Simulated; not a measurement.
# TiNCl (singlet): PBE, revPBE, r2SCAN, PBE0, B3LYP, wB97M-V, B2PLYP, RKS PBE0, RPA-PBE over vertical spin and charge gaps and displaced geometries, def2-SVP, part 2 of 3

Gaussian basis; def2-SVP, all electrons in the functionals, frozen cores in the correlation of double hybrids and RPA. Earlier steps stand in the parts before.

### Step 17. B3LYP, charge 1, doublet

in.yaml reads:

```yaml
crystal:
  periodic: [false, false, false]
  atoms:
    - {symbol: Ti, position_ang: [0.000000, -0.356338, -0.660404]}
    - {symbol: N, position_ang: [0.000000, 0.806371, -1.677793]}
    - {symbol: Cl, position_ang: [0.000000, 0.162532, 1.554506]}
basis:
  gaussian: {orbitals: def2-SVP}
total_charge: 1
magnetization: {spin_polarized: true, initial_magnetization: 1}
hamiltonian: {xc: {name: B3LYP}}
```

Started as:

```console
$ dft run in.yaml --threads 1 --pin off --events-out ev --progress --plain --max-ram 2393MiB
```

What it wrote, shortened:

```text
Functional definition: B3LYP
  name "B3LYP"
  cite "Stephens, Devlin, Chabalowski & Frisch, J. Phys. Chem. 98, 11623 (1994) doi:10.1021/j100096a001"
  cite "Becke, Phys. Rev. A 38, 3098 (1988) doi:10.1103/PhysRevA.38.3098"
  cite "Lee, Yang & Parr, Phys. Rev. B 37, 785 (1988) doi:10.1103/PhysRevB.37.785"
  cite "Vosko, Wilk & Nusair, Can. J. Phys. 58, 1200 (1980) doi:10.1139/p80-159"
[...]
652 factors; integrals over basis functions are off by at most 7.6e-4 eV
[...]
mean field -37111.07587341 eV, -1363.8068835572 hartree, gradient 5.7e-6 eV, S^2 0.769783; 5 other end points of the search recorded, 0 dependent functions left out
reference -37111.07616113 eV, -1363.8068941307 hartree; 23, 22 occupied and 40, 41 virtual orbitals, 652 factors
Total energy: -37111.07616113 eV, -1363.8068941307 hartree
```

Wall time 7 s (1 thread of Arm Neoverse V1, shared host).

From the report: ⟨S²⟩ of the determinant 0.770 (pure doublet: 0.75).

From charge 0, singlet: +896.1 kJ/mol.

### Step 18. B3LYP, displaced geometry v1

in.yaml reads:

```yaml
crystal:
  periodic: [false, false, false]
  atoms:
    - {symbol: Ti, position_ang: [-0.017048, -0.369739, -0.639214]}
    - {symbol: N, position_ang: [-0.017882, 0.776827, -1.667756]}
    - {symbol: Cl, position_ang: [0.030082, 0.192298, 1.521930]}
basis:
  gaussian: {orbitals: def2-SVP}
magnetization: {spin_polarized: true, initial_magnetization: 0}
hamiltonian: {xc: {name: B3LYP}}
```

Launched as before.

What it wrote, shortened:

```text
Functional definition: B3LYP
  name "B3LYP"
  cite "Stephens, Devlin, Chabalowski & Frisch, J. Phys. Chem. 98, 11623 (1994) doi:10.1021/j100096a001"
  cite "Becke, Phys. Rev. A 38, 3098 (1988) doi:10.1103/PhysRevA.38.3098"
  cite "Lee, Yang & Parr, Phys. Rev. B 37, 785 (1988) doi:10.1103/PhysRevB.37.785"
  cite "Vosko, Wilk & Nusair, Can. J. Phys. 58, 1200 (1980) doi:10.1139/p80-159"
[...]
652 factors; integrals over basis functions are off by at most 7.3e-4 eV
[...]
mean field -37120.34503878 eV, -1364.1475191018 hartree, gradient 5.4e-5 eV, S^2 0.000000; 0 other end points of the search recorded, 0 dependent functions left out
reference -37120.34530105 eV, -1364.1475287400 hartree; 23, 23 occupied and 40, 40 virtual orbitals, 652 factors
Total energy: -37120.34530105 eV, -1364.1475287400 hartree
```

Wall time 3.7 s (1 thread of Arm Neoverse V1, shared host).

From the report: ⟨S²⟩ of the determinant 0.000 (pure singlet: 0.00).

From charge 0, singlet: +1.8 kJ/mol.

### Step 19. B3LYP, displaced geometry v2

in.yaml reads:

```yaml
crystal:
  periodic: [false, false, false]
  atoms:
    - {symbol: Ti, position_ang: [0.055876, -0.348783, -0.663316]}
    - {symbol: N, position_ang: [-0.108998, 0.822300, -1.669111]}
    - {symbol: Cl, position_ang: [-0.032378, 0.146037, 1.555008]}
basis:
  gaussian: {orbitals: def2-SVP}
magnetization: {spin_polarized: true, initial_magnetization: 0}
hamiltonian: {xc: {name: B3LYP}}
```

Same command.

What it wrote, shortened:

```text
Functional definition: B3LYP
  name "B3LYP"
  cite "Stephens, Devlin, Chabalowski & Frisch, J. Phys. Chem. 98, 11623 (1994) doi:10.1021/j100096a001"
  cite "Becke, Phys. Rev. A 38, 3098 (1988) doi:10.1103/PhysRevA.38.3098"
  cite "Lee, Yang & Parr, Phys. Rev. B 37, 785 (1988) doi:10.1103/PhysRevB.37.785"
  cite "Vosko, Wilk & Nusair, Can. J. Phys. 58, 1200 (1980) doi:10.1139/p80-159"
[...]
652 factors; integrals over basis functions are off by at most 7.8e-4 eV
[...]
mean field -37120.36356984 eV, -1364.1482001055 hartree, gradient 1.7e-5 eV, S^2 0.000000; 0 other end points of the search recorded, 0 dependent functions left out
reference -37120.36383314 eV, -1364.1482097815 hartree; 23, 23 occupied and 40, 40 virtual orbitals, 652 factors
Total energy: -37120.36383314 eV, -1364.1482097815 hartree
```

It took 3.6 s on 1 thread of Arm Neoverse V1, shared host.

From the report: ⟨S²⟩ of the determinant 0.000 (pure singlet: 0.00).

From charge 0, singlet: 0.0 kJ/mol.

### Step 20. wB97M-V, charge 0, singlet

in.yaml reads:

```yaml
crystal:
  periodic: [false, false, false]
  atoms:
    - {symbol: Ti, position_ang: [0.000000, -0.356338, -0.660404]}
    - {symbol: N, position_ang: [0.000000, 0.806371, -1.677793]}
    - {symbol: Cl, position_ang: [0.000000, 0.162532, 1.554506]}
basis:
  gaussian: {orbitals: def2-SVP}
magnetization: {spin_polarized: true, initial_magnetization: 0}
hamiltonian: {xc: {name: wB97M-V}}
output: {forces: true, orbitals: {seedname: orbitals}}
```

The command is unchanged.

What it wrote, shortened:

```text
Functional definition: wB97M-V
  name "wB97M-V"
  cite "Mardirossian & Head-Gordon, J. Chem. Phys. 144, 214110 (2016) doi:10.1063/1.4952647"
  cite "Becke, J. Chem. Phys. 107, 8554 (1997) doi:10.1063/1.475007"
  cite "Vydrov & Van Voorhis, J. Chem. Phys. 133, 244103 (2010) doi:10.1063/1.3521275"
  # Of w^i u^j: cxij and so on, Table III.
[...]
  gx(w, u) = 1 - cx + cx01*u + cx10*w
[...]
reference -37117.01264759 eV, -1364.0250559840 hartree; 23, 23 occupied and 40, 40 virtual orbitals, 652 factors
Total energy: -37117.01264759 eV, -1364.0250559840 hartree
Atom 0 at     0.000000    -0.356338    -0.660404 Å, force    -0.000000     0.825210    -0.692042 eV/Å
Atom 1 at     0.000000     0.806371    -1.677793 Å, force     0.000000    -0.799518     0.617279 eV/Å
Atom 2 at     0.000000     0.162532     1.554506 Å, force    -0.000000    -0.025693     0.074763 eV/Å
Dipole moment:    -0.000000    -1.171705    -0.430851 e Å
```

Wall time 23 s (1 thread of Arm Neoverse V1, shared host); peak memory 0.32 GiB.

From the report: ⟨S²⟩ of the determinant 0.000 (pure singlet: 0.00).

### Step 21. wB97M-V, charge 1, doublet

in.yaml: that of step 20 with these lines changed.

```diff
@@ -8,4 +8,5 @@
   gaussian: {orbitals: def2-SVP}
-magnetization: {spin_polarized: true, initial_magnetization: 0}
+total_charge: 1
+magnetization: {spin_polarized: true, initial_magnetization: 1}
 hamiltonian: {xc: {name: wB97M-V}}
-output: {forces: true, orbitals: {seedname: orbitals}}
+output: {orbitals: {seedname: orbitals}}
```

Launched as before.

What it wrote, shortened:

```text
Functional definition: wB97M-V
  name "wB97M-V"
  cite "Mardirossian & Head-Gordon, J. Chem. Phys. 144, 214110 (2016) doi:10.1063/1.4952647"
  cite "Becke, J. Chem. Phys. 107, 8554 (1997) doi:10.1063/1.475007"
  cite "Vydrov & Van Voorhis, J. Chem. Phys. 133, 244103 (2010) doi:10.1063/1.3521275"
  # Of w^i u^j: cxij and so on, Table III.
[...]
  gx(w, u) = 1 - cx + cx01*u + cx10*w
[...]
652 factors; integrals over basis functions are off by at most 7.6e-4 eV
127 factors; integrals over basis functions are off by at most 2.4e-4 eV
[...]
mean field -37107.50827640 eV, -1363.6757767850 hartree, gradient 2.9e-5 eV, S^2 0.777821; 5 other end points of the search recorded, 0 dependent functions left out
reference -37107.50838247 eV, -1363.6757806833 hartree; 23, 22 occupied and 40, 41 virtual orbitals, 652 factors
Total energy: -37107.50838247 eV, -1363.6757806833 hartree
```

Run time: 42 s. Hardware: 1 thread of Arm Neoverse V1, shared host; peak memory 0.33 GiB.

From the report: ⟨S²⟩ of the determinant 0.778 (pure doublet: 0.75).

From charge 0, singlet: +917.0 kJ/mol.

### Step 22. wB97M-V, displaced geometry v1

in.yaml reads:

```yaml
crystal:
  periodic: [false, false, false]
  atoms:
    - {symbol: Ti, position_ang: [-0.017048, -0.369739, -0.639214]}
    - {symbol: N, position_ang: [-0.017882, 0.776827, -1.667756]}
    - {symbol: Cl, position_ang: [0.030082, 0.192298, 1.521930]}
basis:
  gaussian: {orbitals: def2-SVP}
magnetization: {spin_polarized: true, initial_magnetization: 0}
hamiltonian: {xc: {name: wB97M-V}}
output: {orbitals: {seedname: orbitals}}
```

The command is unchanged.

What it wrote, shortened:

```text
Functional definition: wB97M-V
  name "wB97M-V"
  cite "Mardirossian & Head-Gordon, J. Chem. Phys. 144, 214110 (2016) doi:10.1063/1.4952647"
  cite "Becke, J. Chem. Phys. 107, 8554 (1997) doi:10.1063/1.475007"
  cite "Vydrov & Van Voorhis, J. Chem. Phys. 133, 244103 (2010) doi:10.1063/1.3521275"
  # Of w^i u^j: cxij and so on, Table III.
[...]
  gx(w, u) = 1 - cx + cx01*u + cx10*w
[...]
652 factors; integrals over basis functions are off by at most 7.3e-4 eV
127 factors; integrals over basis functions are off by at most 2.4e-4 eV
[...]
mean field -37117.00089402 eV, -1364.0246240484 hartree, gradient 2.2e-5 eV, S^2 0.000000; 0 other end points of the search recorded, 0 dependent functions left out
reference -37117.00097519 eV, -1364.0246270314 hartree; 23, 23 occupied and 40, 40 virtual orbitals, 652 factors
Total energy: -37117.00097519 eV, -1364.0246270314 hartree
```

Run time: 19 s. Hardware: 1 thread of Arm Neoverse V1, shared host; peak memory 0.32 GiB.

From the report: ⟨S²⟩ of the determinant 0.000 (pure singlet: 0.00).

From charge 0, singlet: +1.1 kJ/mol.

### Step 23. wB97M-V, displaced geometry v2

in.yaml reads:

```yaml
crystal:
  periodic: [false, false, false]
  atoms:
    - {symbol: Ti, position_ang: [0.055876, -0.348783, -0.663316]}
    - {symbol: N, position_ang: [-0.108998, 0.822300, -1.669111]}
    - {symbol: Cl, position_ang: [-0.032378, 0.146037, 1.555008]}
basis:
  gaussian: {orbitals: def2-SVP}
magnetization: {spin_polarized: true, initial_magnetization: 0}
hamiltonian: {xc: {name: wB97M-V}}
output: {orbitals: {seedname: orbitals}}
```

Same command.

What it wrote, shortened:

```text
Functional definition: wB97M-V
  name "wB97M-V"
  cite "Mardirossian & Head-Gordon, J. Chem. Phys. 144, 214110 (2016) doi:10.1063/1.4952647"
  cite "Becke, J. Chem. Phys. 107, 8554 (1997) doi:10.1063/1.475007"
  cite "Vydrov & Van Voorhis, J. Chem. Phys. 133, 244103 (2010) doi:10.1063/1.3521275"
  # Of w^i u^j: cxij and so on, Table III.
[...]
  gx(w, u) = 1 - cx + cx01*u + cx10*w
[...]
652 factors; integrals over basis functions are off by at most 7.8e-4 eV
127 factors; integrals over basis functions are off by at most 2.4e-4 eV
[...]
mean field -37117.00262443 eV, -1364.0246876400 hartree, gradient 2.5e-5 eV, S^2 0.000000; 0 other end points of the search recorded, 0 dependent functions left out
reference -37117.00270630 eV, -1364.0246906483 hartree; 23, 23 occupied and 40, 40 virtual orbitals, 652 factors
Total energy: -37117.00270630 eV, -1364.0246906483 hartree
```

It took 19 s on 1 thread of Arm Neoverse V1, shared host; peak memory 0.32 GiB.

From the report: ⟨S²⟩ of the determinant 0.000 (pure singlet: 0.00).

From charge 0, singlet: +1.0 kJ/mol.

### Step 24. B2PLYP, charge 0, singlet

in.yaml reads:

```yaml
crystal:
  periodic: [false, false, false]
  atoms:
    - {symbol: Ti, position_ang: [0.000000, -0.356338, -0.660404]}
    - {symbol: N, position_ang: [0.000000, 0.806371, -1.677793]}
    - {symbol: Cl, position_ang: [0.000000, 0.162532, 1.554506]}
basis:
  gaussian: {orbitals: def2-SVP}
magnetization: {spin_polarized: true, initial_magnetization: 0}
hamiltonian: {xc: {name: B2PLYP}}
correlation: {electrons: outside_noble_gas}
```

Launched as before.

What it wrote, shortened:

```text
Functional definition: B2PLYP
  name "B2PLYP"
  cite "Grimme, J. Chem. Phys. 124, 034108 (2006) doi:10.1063/1.2148954"
  cite "Becke, Phys. Rev. A 38, 3098 (1988) doi:10.1103/PhysRevA.38.3098"
  cite "Lee, Yang & Parr, Phys. Rev. B 37, 785 (1988) doi:10.1103/PhysRevB.37.785"
[...]
652 factors; integrals over basis functions are off by at most 7.6e-4 eV
[...]
mean field -37102.97263142 eV, -1363.5090949067 hartree, gradient 5.9e-6 eV, S^2 0.000000; 4 other end points of the search recorded, 0 dependent functions left out
15 core orbitals not correlated: weight in the atoms' cores, before any rotation towards them, 0.985 or more for the frozen orbitals, at most 0.011 for the correlated occupied ones
reference -37102.97279643 eV, -1363.5091009707 hartree; 8, 8 occupied and 40, 40 virtual orbitals, 652 factors
second order -17.95406403 eV of doubles, -0.00000000 eV of singles
Total energy: -37107.82039372 eV, -1363.6872468852 hartree
```

Wall time 10 s (1 thread of Arm Neoverse V1, shared host).

From the report: ⟨S²⟩ of the determinant 0.000 (pure singlet: 0.00).

### Step 25. B2PLYP, charge 1, doublet

in.yaml: that of step 24 with these lines changed.

```diff
@@ -8,3 +8,4 @@
   gaussian: {orbitals: def2-SVP}
-magnetization: {spin_polarized: true, initial_magnetization: 0}
+total_charge: 1
+magnetization: {spin_polarized: true, initial_magnetization: 1}
 hamiltonian: {xc: {name: B2PLYP}}
```

Same command.

What it wrote, shortened:

```text
Functional definition: B2PLYP
  name "B2PLYP"
  cite "Grimme, J. Chem. Phys. 124, 034108 (2006) doi:10.1063/1.2148954"
  cite "Becke, Phys. Rev. A 38, 3098 (1988) doi:10.1103/PhysRevA.38.3098"
  cite "Lee, Yang & Parr, Phys. Rev. B 37, 785 (1988) doi:10.1103/PhysRevB.37.785"
[...]
652 factors; integrals over basis functions are off by at most 7.6e-4 eV
[...]
mean field -37093.91674790 eV, -1363.1762973255 hartree, gradient 6.2e-6 eV, S^2 0.839447; 7 other end points of the search recorded, 0 dependent functions left out
15 core orbitals not correlated: weight in the atoms' cores, before any rotation towards them, 0.983 or more for the frozen orbitals, at most 0.010 for the correlated occupied ones
reference -37093.91692469 eV, -1363.1763038224 hartree; 8, 7 occupied and 40, 41 virtual orbitals, 652 factors
second order -16.03733030 eV of doubles, -0.00000000 eV of singles
Total energy: -37098.24700387 eV, -1363.3354312973 hartree
```

It took 17 s on 1 thread of Arm Neoverse V1, shared host.

From the report: ⟨S²⟩ of the determinant 0.839 (pure doublet: 0.75).

From charge 0, singlet: +923.7 kJ/mol.

### Step 26. B2PLYP, displaced geometry v1

in.yaml reads:

```yaml
crystal:
  periodic: [false, false, false]
  atoms:
    - {symbol: Ti, position_ang: [-0.017048, -0.369739, -0.639214]}
    - {symbol: N, position_ang: [-0.017882, 0.776827, -1.667756]}
    - {symbol: Cl, position_ang: [0.030082, 0.192298, 1.521930]}
basis:
  gaussian: {orbitals: def2-SVP}
magnetization: {spin_polarized: true, initial_magnetization: 0}
hamiltonian: {xc: {name: B2PLYP}}
correlation: {electrons: outside_noble_gas}
```

Same command.

What it wrote, shortened:

```text
Functional definition: B2PLYP
  name "B2PLYP"
  cite "Grimme, J. Chem. Phys. 124, 034108 (2006) doi:10.1063/1.2148954"
  cite "Becke, Phys. Rev. A 38, 3098 (1988) doi:10.1103/PhysRevA.38.3098"
  cite "Lee, Yang & Parr, Phys. Rev. B 37, 785 (1988) doi:10.1103/PhysRevB.37.785"
[...]
652 factors; integrals over basis functions are off by at most 7.3e-4 eV
[...]
mean field -37102.95264281 eV, -1363.5083603387 hartree, gradient 6.0e-6 eV, S^2 0.000000; 4 other end points of the search recorded, 0 dependent functions left out
15 core orbitals not correlated: weight in the atoms' cores, before any rotation towards them, 0.985 or more for the frozen orbitals, at most 0.011 for the correlated occupied ones
reference -37102.95280734 eV, -1363.5083663849 hartree; 8, 8 occupied and 40, 40 virtual orbitals, 652 factors
second order -17.88132611 eV of doubles, -0.00000000 eV of singles
Total energy: -37107.78076539 eV, -1363.6857905708 hartree
```

Run time: 11 s. Hardware: 1 thread of Arm Neoverse V1, shared host.

From the report: ⟨S²⟩ of the determinant 0.000 (pure singlet: 0.00).

From charge 0, singlet: +3.8 kJ/mol.

### Step 27. B2PLYP, displaced geometry v2

in.yaml reads:

```yaml
crystal:
  periodic: [false, false, false]
  atoms:
    - {symbol: Ti, position_ang: [0.055876, -0.348783, -0.663316]}
    - {symbol: N, position_ang: [-0.108998, 0.822300, -1.669111]}
    - {symbol: Cl, position_ang: [-0.032378, 0.146037, 1.555008]}
basis:
  gaussian: {orbitals: def2-SVP}
magnetization: {spin_polarized: true, initial_magnetization: 0}
hamiltonian: {xc: {name: B2PLYP}}
correlation: {electrons: outside_noble_gas}
```

The command is unchanged.

What it wrote, shortened:

```text
Functional definition: B2PLYP
  name "B2PLYP"
  cite "Grimme, J. Chem. Phys. 124, 034108 (2006) doi:10.1063/1.2148954"
  cite "Becke, Phys. Rev. A 38, 3098 (1988) doi:10.1103/PhysRevA.38.3098"
  cite "Lee, Yang & Parr, Phys. Rev. B 37, 785 (1988) doi:10.1103/PhysRevB.37.785"
[...]
652 factors; integrals over basis functions are off by at most 7.8e-4 eV
[...]
mean field -37102.95833251 eV, -1363.5085694313 hartree, gradient 6.8e-6 eV, S^2 0.000000; 6 other end points of the search recorded, 0 dependent functions left out
15 core orbitals not correlated: weight in the atoms' cores, before any rotation towards them, 0.986 or more for the frozen orbitals, at most 0.010 for the correlated occupied ones
reference -37102.95849755 eV, -1363.5085754966 hartree; 8, 8 occupied and 40, 40 virtual orbitals, 652 factors
second order -18.07926241 eV of doubles, -0.00000000 eV of singles
Total energy: -37107.83989841 eV, -1363.6879636691 hartree
```

Wall time 11 s (1 thread of Arm Neoverse V1, shared host).

From the report: ⟨S²⟩ of the determinant 0.000 (pure singlet: 0.00).

From charge 0, singlet: -1.9 kJ/mol.

### Step 28. RKS PBE0, charge 0, singlet

in.yaml reads:

```yaml
crystal:
  periodic: [false, false, false]
  atoms:
    - {symbol: Ti, position_ang: [0.000000, -0.356338, -0.660404]}
    - {symbol: N, position_ang: [0.000000, 0.806371, -1.677793]}
    - {symbol: Cl, position_ang: [0.000000, 0.162532, 1.554506]}
basis:
  gaussian: {orbitals: def2-SVP}
hamiltonian: {xc: {name: PBE0}}
```

Same command.

What it wrote, shortened:

```text
Functional definition: PBE0
  name "PBE0"
  cite "Adamo & Barone, J. Chem. Phys. 110, 6158 (1999) doi:10.1063/1.478522"
  cite "Perdew, Burke & Ernzerhof, Phys. Rev. Lett. 77, 3865 (1996) doi:10.1103/PhysRevLett.77.3865"
  parent pbe
[...]
652 factors; integrals over basis functions are off by at most 7.6e-4 eV
[...]
mean field -37108.27070804 eV, -1363.7037956312 hartree, gradient 7.2e-5 eV, S^2 0.000000; 0 other end points of the search recorded, 0 dependent functions left out
reference -37108.27076473 eV, -1363.7037977144 hartree; 23, 23 occupied and 40, 40 virtual orbitals, 652 factors
Total energy: -37108.27076473 eV, -1363.7037977144 hartree
```

It took 2.2 s on 1 thread of Arm Neoverse V1, shared host.

### Step 29. RKS PBE0, displaced geometry v1

in.yaml reads:

```yaml
crystal:
  periodic: [false, false, false]
  atoms:
    - {symbol: Ti, position_ang: [-0.017048, -0.369739, -0.639214]}
    - {symbol: N, position_ang: [-0.017882, 0.776827, -1.667756]}
    - {symbol: Cl, position_ang: [0.030082, 0.192298, 1.521930]}
basis:
  gaussian: {orbitals: def2-SVP}
hamiltonian: {xc: {name: PBE0}}
```

Launched as before.

What it wrote, shortened:

```text
Functional definition: PBE0
  name "PBE0"
  cite "Adamo & Barone, J. Chem. Phys. 110, 6158 (1999) doi:10.1063/1.478522"
  cite "Perdew, Burke & Ernzerhof, Phys. Rev. Lett. 77, 3865 (1996) doi:10.1103/PhysRevLett.77.3865"
  parent pbe
[...]
652 factors; integrals over basis functions are off by at most 7.3e-4 eV
[...]
mean field -37108.26226461 eV, -1363.7034853408 hartree, gradient 5.6e-5 eV, S^2 0.000000; 0 other end points of the search recorded, 0 dependent functions left out
reference -37108.26232102 eV, -1363.7034874138 hartree; 23, 23 occupied and 40, 40 virtual orbitals, 652 factors
Total energy: -37108.26232102 eV, -1363.7034874138 hartree
```

Wall time 2 s (1 thread of Arm Neoverse V1, shared host).

From charge 0, singlet: +0.8 kJ/mol.

### Step 30. RKS PBE0, displaced geometry v2

in.yaml reads:

```yaml
crystal:
  periodic: [false, false, false]
  atoms:
    - {symbol: Ti, position_ang: [0.055876, -0.348783, -0.663316]}
    - {symbol: N, position_ang: [-0.108998, 0.822300, -1.669111]}
    - {symbol: Cl, position_ang: [-0.032378, 0.146037, 1.555008]}
basis:
  gaussian: {orbitals: def2-SVP}
hamiltonian: {xc: {name: PBE0}}
```

Launched as before.

What it wrote, shortened:

```text
Functional definition: PBE0
  name "PBE0"
  cite "Adamo & Barone, J. Chem. Phys. 110, 6158 (1999) doi:10.1063/1.478522"
  cite "Perdew, Burke & Ernzerhof, Phys. Rev. Lett. 77, 3865 (1996) doi:10.1103/PhysRevLett.77.3865"
  parent pbe
[...]
652 factors; integrals over basis functions are off by at most 7.8e-4 eV
[...]
mean field -37108.26532924 eV, -1363.7035979639 hartree, gradient 7.8e-5 eV, S^2 0.000000; 0 other end points of the search recorded, 0 dependent functions left out
reference -37108.26538598 eV, -1363.7036000491 hartree; 23, 23 occupied and 40, 40 virtual orbitals, 652 factors
Total energy: -37108.26538598 eV, -1363.7036000491 hartree
```

Wall time 2.2 s (1 thread of Arm Neoverse V1, shared host).

From charge 0, singlet: +0.5 kJ/mol.

### Step 31. RPA-PBE, charge 0, singlet

in.yaml reads:

```yaml
crystal:
  periodic: [false, false, false]
  atoms:
    - {symbol: Ti, position_ang: [0.000000, -0.356338, -0.660404]}
    - {symbol: N, position_ang: [0.000000, 0.806371, -1.677793]}
    - {symbol: Cl, position_ang: [0.000000, 0.162532, 1.554506]}
basis:
  gaussian: {orbitals: def2-SVP}
magnetization: {spin_polarized: true, initial_magnetization: 0}
hamiltonian: {xc: {name: PBE}}
correlation: {method: rpa, electrons: outside_noble_gas}
```

Launched as before.

What it wrote, shortened:

```text
Functional definition: PBE
  name "PBE"
  cite "Perdew, Burke & Ernzerhof, Phys. Rev. Lett. 77, 3865 (1996) doi:10.1103/PhysRevLett.77.3865"
  parent pbe
[...]
652 factors; integrals over basis functions are off by at most 7.6e-4 eV
[...]
mean field -37107.26509007 eV, -1363.6668398524 hartree, gradient 3.7e-6 eV, S^2 0.000000; 0 other end points of the search recorded, 0 dependent functions left out
15 core orbitals not correlated: weight in the atoms' cores, before any rotation towards them, 0.986 or more for the frozen orbitals, at most 0.009 for the correlated occupied ones
reference -37061.19821018 eV, -1361.9739132419 hartree; 8, 8 occupied and 40, 40 virtual orbitals, 652 factors
Total energy: -37079.60548276 eV, -1362.6503680321 hartree
```

It took 5.5 s on 1 thread of Arm Neoverse V1, shared host.

From the report: ⟨S²⟩ of the determinant 0.000 (pure singlet: 0.00).

(Part 2 of 3 ends here.)
